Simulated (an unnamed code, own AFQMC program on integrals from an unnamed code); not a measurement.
# GaP− (doublet): quantum Monte Carlo beside coupled cluster, aug-cc-pVDZ, part 2 of 2

unnamed code, Gaussian basis, and an in-house AFQMC program on its integrals; all values are calculated; aug-cc-pVDZ, frozen cores. Earlier steps stand in the parts before.

### 12 MP2 on UHF

Input file in.yaml:

```yaml
crystal:
  periodic: [false, false, false]
  atoms:
    - {symbol: P, position_ang: [0.000000, 0.000000, 0.000000]}
    - {symbol: Ga, position_ang: [0.000000, 0.000000, 2.129300]}
basis:
  gaussian: {orbitals: "def2-QZVPPD.json"}
total_charge: -1
magnetization: {spin_polarized: true, initial_magnetization: 1}
correlation: {method: mp2, electrons: outside_noble_gas}
```

Launch:

```console
dft run in.yaml --threads 1 --pin off --events-out ev --progress --plain --max-ram 1382MiB
```

Log (excerpt; [...] marks lines left out):

```text
Functional definition: HF
  name "HF"
  cite "Fock, Z. Phys. 61, 126 (1930) doi:10.1007/BF01340294"
  parent pbe
[...]
1099 factors; integrals over basis functions are off by at most 8.2e-4 eV
[...]
mean field -61607.64294199 eV, -2264.0391189578 hartree, gradient 4.7e-6 eV, S^2 0.872033; 16 other end points of the search recorded, 0 dependent functions left out
19 core orbitals not correlated: weight in the atoms' cores, before any rotation towards them, 0.997 or more for the frozen orbitals, at most 0.004 for the correlated occupied ones
reference -61607.64294199 eV, -2264.0391189578 hartree; 5, 4 occupied and 147, 148 virtual orbitals, 1099 factors
second order -5.44047921 eV of doubles, -0.00000000 eV of singles
Total energy: -61613.08342120 eV, -2264.2390528812 hartree
```

Wall time 94 s (1 thread of Intel Xeon Platinum 8488C (Sapphire Rapids), shared host); peak memory 0.42 GiB.

From the report: ⟨S²⟩ of the determinant 0.872 (pure doublet: 0.75).

### 13 Phaseless AFQMC, CISD trial on UHF

It reads the integrals that the CCSD(T) run on this determinant wrote.

Launch:

```console
afqmc ham --method phaseless --trial cisd --walkers 60 --populations 1 --least-time 40 --time-step 0.005 --steps-per-block 50 --equilibration-blocks 28 --max-blocks 300 --target-error 0.00036 --factor-cut 1e-05 --start spin_pure --seed 5580 --release-times 0.24,0.51,0.99,1.62,2.4 --release-step 0.03 --release-every 4 --taylor-order 6
```

Log:

```text
orbitals 44  electrons 5 4  factors 333 of 690
reference energy -2263.94510412 Eh
CCSD correlation -0.19717898 Eh in 15 cycles, weight of the determinant in the CISD state 0.8043
energy of the start -2264.134948 Eh
 block  time / (1/Eh)  mean weight  energy / Eh
     1     0.250  1.0007  -2264.134439
     2     0.500  1.0003  -2264.136686
     3     0.750  0.9979  -2264.141919
     4     1.000  1.0005  -2264.145328
     5     1.250  1.0003  -2264.146424
     6     1.500  1.0013  -2264.146828
     7     1.750  0.9993  -2264.142727
     8     2.000  1.0000  -2264.146417
     9     2.250  0.9997  -2264.144408
    10     2.500  1.0002  -2264.148905
    17     4.250  0.9994  -2264.156087
    25     6.250  1.0001  -2264.153776
    33     8.250  0.9999  -2264.151272
    41    10.250  0.9989  -2264.157310
    49    12.250  0.9993  -2264.157893
    57    14.250  1.0001  -2264.155047
    65    16.250  1.0010  -2264.151571
    73    18.250  1.0016  -2264.158310
    81    20.250  1.0017  -2264.157661
    89    22.250  1.0002  -2264.158878
    97    24.250  0.9983  -2264.150299
   105    26.250  1.0007  -2264.151425
   113    28.250  1.0020  -2264.155563
   121    30.250  1.0002  -2264.165249
   129    32.250  0.9998  -2264.160520
   137    34.250  1.0006  -2264.153667
   145    36.250  1.0002  -2264.150004
   153    38.250  0.9996  -2264.158667
   161    40.250  0.9981  -2264.152651
   169    42.250  0.9994  -2264.174122
   177    44.250  0.9994  -2264.155413
   185    46.250  0.9998  -2264.160174
   193    48.250  1.0008  -2264.152717
   201    50.250  0.9995  -2264.158195
   209    52.250  1.0014  -2264.154191
   217    54.250  1.0013  -2264.155707
   225    56.250  0.9940  -2264.172479
   233    58.250  0.9982  -2264.163588
   241    60.250  1.0014  -2264.167545
   249    62.250  0.9988  -2264.159339
   257    64.250  1.0030  -2264.154639
   265    66.250  0.9985  -2264.153431
   273    68.250  1.0002  -2264.153308
   281    70.250  1.0002  -2264.154120
   289    72.250  1.0012  -2264.153080
   297    74.250  1.0002  -2264.154165
   305    76.250  1.0017  -2264.158030
   313    78.250  0.9997  -2264.155223
   321    80.250  0.9990  -2264.152450
blocks merged  error / Eh  count
     1  0.000381  300
     2  0.000498  150
     4  0.000649  75
     8  0.000787  37
    16  0.000903  18
    32  0.000927  9
released: time / (1/Eh)  energy / Eh  error  mean overlap
  0.24  -2264.157059  0.000764  0.9949
  0.51  -2264.158032  0.000767  0.9929
  0.99  -2264.158041  0.000765  1.0028
  1.62  -2264.158224  0.000738  1.0112
  2.40  -2264.157680  0.000917  1.0405
energy -2264.157000 +/- 0.000903 Eh
```

Energy -61610.8507 ± 0.0246 eV. Caveats: constraint bias not in the error; error above the target.

### 14 Phaseless AFQMC, single-determinant trial on UHF

It reads the integrals that the CCSD(T) run on this determinant wrote.

Launch:

```console
afqmc ham --method phaseless --trial hf --walkers 120 --populations 1 --least-time 40 --time-step 0.005 --steps-per-block 20 --equilibration-blocks 112 --max-blocks 600 --target-error 0.00108 --factor-cut 1e-05 --start spin_pure --seed 1617 --taylor-order 6
```

Log:

```text
orbitals 44  electrons 5 4  factors 333 of 690
reference energy -2263.94510412 Eh
CCSD correlation -0.19717898 Eh in 15 cycles, weight of the determinant in the CISD state 0.8043
energy of the start -2263.947614 Eh
 block  time / (1/Eh)  mean weight  energy / Eh
     1     0.100  1.0002  -2263.975294
     2     0.200  1.0009  -2263.997192
     3     0.300  1.0005  -2264.014462
     4     0.400  1.0009  -2264.040059
     5     0.500  1.0017  -2264.060974
     6     0.600  1.0004  -2264.067236
     7     0.700  1.0016  -2264.070632
     8     0.800  1.0004  -2264.086143
     9     0.900  0.9998  -2264.087140
    10     1.000  1.0010  -2264.101139
    18     1.800  1.0004  -2264.137913
    35     3.500  1.0004  -2264.171076
    52     5.200  0.9999  -2264.119233
    69     6.900  1.0007  -2264.208276
    86     8.600  0.9995  -2264.168028
   103    10.300  1.0006  -2264.147953
   120    12.000  0.9985  -2264.123183
   137    13.700  0.9984  -2264.151417
   154    15.400  1.0002  -2264.155579
   171    17.100  0.9995  -2264.162004
   188    18.800  0.9992  -2264.125347
   205    20.500  1.0003  -2264.123088
   222    22.200  1.0008  -2264.148804
   239    23.900  1.0005  -2264.146925
   256    25.600  1.0000  -2264.135189
   273    27.300  1.0003  -2264.136099
   290    29.000  0.9998  -2264.150236
   307    30.700  1.0013  -2264.155081
   324    32.400  1.0001  -2264.134979
   341    34.100  0.9993  -2264.153993
   358    35.800  0.9991  -2264.161391
   375    37.500  0.9994  -2264.144097
   392    39.200  1.0012  -2264.157121
   409    40.900  1.0004  -2264.169202
   426    42.600  0.9993  -2264.134775
   443    44.300  0.9983  -2264.155748
   460    46.000  0.9975  -2264.165042
   477    47.700  1.0002  -2264.158248
   494    49.400  0.9981  -2264.186030
   511    51.100  0.9984  -2264.171068
   528    52.800  1.0004  -2264.156225
   545    54.500  0.9988  -2264.127289
   562    56.200  0.9998  -2264.155777
   579    57.900  1.0009  -2264.150200
   596    59.600  0.9998  -2264.134452
   613    61.300  0.9996  -2264.160890
   630    63.000  1.0012  -2264.149535
   647    64.700  1.0009  -2264.148548
   664    66.400  0.9992  -2264.152137
   681    68.100  1.0010  -2264.130473
   698    69.800  1.0004  -2264.143125
blocks merged  error / Eh  count
     1  0.000635  600
     2  0.000863  300
     4  0.001157  150
     8  0.001512  75
    16  0.001890  37
    32  0.002117  18
    64  0.002715  9
energy -2264.148886 +/- 0.002117 Eh
```

Energy -61610.6299 ± 0.0576 eV. Caveats: constraint bias not in the error; error above the target. The error still grows with block length (0.0514 to 0.0739 eV), so the bar may be too small.

### 15 Free-projection AFQMC, CISD trial on UHF

It reads the integrals that the CCSD(T) run on this determinant wrote.

Launch:

```console
afqmc ham --method free --trial cisd --walkers 60 --time-step 0.03 --max-blocks 80 --target-error 0.00036 --factor-cut 1e-05 --seed 9886 --times 0,0.3,0.6,1.2,1.8,2.4,3.6,4.8,6 --taylor-order 8
```

Log:

```text
orbitals 44  electrons 5 4  factors 333 of 690
reference energy -2263.94510412 Eh
CCSD correlation -0.19717898 Eh in 15 cycles, weight of the determinant in the CISD state 0.8043
repeat  energy at the last time / Eh  error
    10  -2264.160631  0.006395
    20  -2264.160067  0.003228
    30  -2264.160294  0.002228
    40  -2264.158977  0.001773
    50  -2264.158038  0.001459
    60  -2264.157289  0.001242
    70  -2264.157244  0.001137
    80  -2264.157327  0.001039
time / (1/Eh)  energy / Eh  error  mean overlap
  0.00  -2264.142193  0.000213  1.2426
  0.30  -2264.147666  0.000333  1.2495
  0.60  -2264.150747  0.000367  1.2544
  1.20  -2264.154494  0.000408  1.2594
  1.80  -2264.155857  0.000476  1.2695
  2.40  -2264.156849  0.000550  1.2853
  3.60  -2264.157482  0.000760  1.2936
  4.80  -2264.157546  0.000782  1.3688
  6.00  -2264.157327  0.001039  1.4294
energy -2264.157327 +/- 0.001039 Eh
```

Hardware: 1 thread of Intel Xeon Platinum 8488C (Sapphire Rapids), shared host.

Energy -61610.8595 ± 0.0283 eV. Caveats: remainder of the start not in the error; start is not spin pure; error above the target.

### 16 AFQMC on the ladder

On the UHF determinant, counted from CCSDT(Q) (a yardstick, not exact):

```tsv
level	energy (eV)	from CCSDT(Q) (meV)	statistical error (meV)
HF	-61605.0847	+5820.8	
MP2	-61609.8491	+1056.5	
CCSD	-61610.4502	+455.3	
CCSD(T)	-61610.8148	+90.7	
CCSDT(Q)	-61610.9055	0.0	
Phaseless AFQMC, CISD trial, step 0.005, 60 walkers	-61610.8507	+54.9	24.6
Phaseless AFQMC, single-determinant trial, step 0.005, 120 walkers	-61610.6299	+275.7	57.6
Free-projection AFQMC, CISD trial, step 0.03, 60 walkers	-61610.8595	+46.0	28.3
```

The functionals' totals stand on their own zeros and serve differences with other points: PBE -61653.976 eV; r2SCAN -61664.982 eV; PBE0 -61655.614 eV; B3LYP -61667.943 eV; wB97M-V -61662.624 eV; B2PLYP -61651.007 eV.

### 17 What came out

This closing draws on all 2 parts.

| quantity | value |
| --- | --- |
| CCSD(T) on UHF from CCSDT(Q) | +90.7 meV |
| Phaseless AFQMC, CISD trial on UHF from CCSDT(Q) | +54.9 ± 24.6 meV |
| Phaseless AFQMC, single-determinant trial on UHF from CCSDT(Q) | +275.7 ± 57.6 meV |
| Free-projection AFQMC, CISD trial on UHF from CCSDT(Q) | +46.0 ± 28.3 meV |

What this shows: On UHF the phaseless walk with the CISD trial lies +54.9 meV from CCSDT(Q), within three error bars. Free projection has no constraint; at the last time it gives +46.0 ± 28.3 meV, and from a start that isn't spin pure other spins can mix in. Error bars are statistical and leave out the constraint, the time step and what remains of the start.
